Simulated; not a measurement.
# Rb2YAgCl6: normal modes

This session takes Rb2YAgCl6 and sets out to relax the cell and compute the harmonic modes.

Method: DFT PBEsol, scalar-relativistic, plane waves, PAW.

**1. The starting structure**

Symmetry: Fm-3m, No. 225, cubic system. The conventional cell has a = 10.773 Å, b = 10.773 Å, c = 10.773 Å, α = 90.00°, β = 90.00°, γ = 90.00°. Around Rb (site symmetry -43m) lie 12 Cl at 3.81 Å. Around Y (site symmetry m-3m) lie 6 Cl at 2.64 Å. Ag (site symmetry m-3m) is surrounded by 6 Cl at 2.75 Å. Around Cl (site symmetry 4mm) lie 1 Y at 2.64 Å and 1 Ag at 2.75 Å and 4 Rb at 3.81 Å.

Structure file:

```
Rb Y Ag Cl
1.0
     0.00000    5.38658    5.38658
     5.38658    0.00000    5.38658
     5.38658    5.38658    0.00000
Rb Y Ag Cl
2 1 1 6
Direct
  0.75000 0.75000 0.75000
  0.25000 0.25000 0.25000
  0.50000 0.50000 0.50000
  0.00000 0.00000 0.00000
  0.74495 0.25505 0.25505
  0.25505 0.25505 0.74495
  0.25505 0.74495 0.74495
  0.25505 0.74495 0.25505
  0.74495 0.25505 0.74495
  0.74495 0.74495 0.25505
```

The structure comes from the Materials Project (structure only).

**2. Probe: one point at the start**

input.yaml reads:

```yaml
crystal:
  lattice:
    - [0.0, 5.386583, 5.386583]
    - [5.386583, 0.0, 5.386583]
    - [5.386583, 5.386583, 0.0]
  atoms:
    - { symbol: Rb, position: [0.75, 0.75, 0.75] }
    - { symbol: Rb, position: [0.25, 0.25, 0.25] }
    - { symbol: "Y", position: [0.5, 0.5, 0.5] }
    - { symbol: Ag, position: [0.0, 0.0, 0.0] }
    - { symbol: Cl, position: [0.744954, 0.255046, 0.255046] }
    - { symbol: Cl, position: [0.255046, 0.255046, 0.744954] }
    - { symbol: Cl, position: [0.255046, 0.744954, 0.744954] }
    - { symbol: Cl, position: [0.255046, 0.744954, 0.255046] }
    - { symbol: Cl, position: [0.744954, 0.255046, 0.744954] }
    - { symbol: Cl, position: [0.744954, 0.744954, 0.255046] }
basis:
  ecutwfc: 420
kpoints:
  mp_grid: { grid: [4, 4, 4] }
hamiltonian:
  xc: pbesol
scf:
  occupations: { method: gaussian, width: 0.1 }
output:
  forces: true
  stress: true
  eigenvalues: true
```

On the command line:

```bash
$ dft run input.yaml --threads 2 --pin off --max-ram 5120MiB --backend cpu --events-out ev --progress --plain --runs-dir out
```

Output (excerpt; [...] marks lines left out):

```text
Warning: RAYON_NUM_THREADS=2 ignored (pool sized by the plan → 2); use --threads N
[...]
Pseudopotentials: kind: paw
Pseudopotential: Rb, paw, valence charge 9, recommended cutoff 420 eV (normal), Rb.paw
Pseudopotential: Y, paw, valence charge 11, recommended cutoff 420 eV (normal), Y.paw
Pseudopotential: Ag, paw, valence charge 19, recommended cutoff 420 eV (normal), Ag.paw
Pseudopotential: Cl, paw, valence charge 7, recommended cutoff 420 eV (normal), Cl.paw
Functional definition: PBEsol
[...]
Crystal: 10 atoms, lattice volume = 312.586 Å³
Basis set: ecut = 420 eV, 6183 PW (Γ), exchange–correlation on 108×108×108 points (8 copies of the dense FFT grid, shifted against one another)
[...]
E sigma→0 (E₀):  -24134.079012 eV
Fermi energy:    4.552930 eV
[...]
--- Forces (eV/Å), atoms counted from 1 ---
  atom   1  Rb     0.00000000    -0.00000000    -0.00000000
  atom   2  Rb     0.00000000     0.00000000     0.00000000
  atom   3  Y      0.00000000    -0.00000000     0.00000000
  atom   4  Ag     0.00000000    -0.00000000    -0.00000000
  atom   5  Cl     0.03775955     0.00000000    -0.00000000
  atom   6  Cl     0.00000000     0.00000000     0.03775955
  atom   7  Cl    -0.03775955    -0.00000000     0.00000000
  atom   8  Cl    -0.00000000     0.03775955    -0.00000000
[...]
--- Stress (GPa, compression-positive) ---
       -1.843286       0.000000      -0.000000
       -0.000000      -1.843286       0.000000
       -0.000000       0.000000      -1.843286
  P = ⅓ Tr σ = -1.8433 GPa (-18.433 kbar)
--- Band table (eV; the first three rows and the last of 8) ---
[...]
```

Wall time 3.7 s (2 threads of Arm Neoverse V2, shared host); peak memory 0.66 GiB.

Read-out: pressure -1.8 GPa, largest force 0.04 eV/Å, gap on this mesh 3.45 eV.

[end of part 1 of 3]
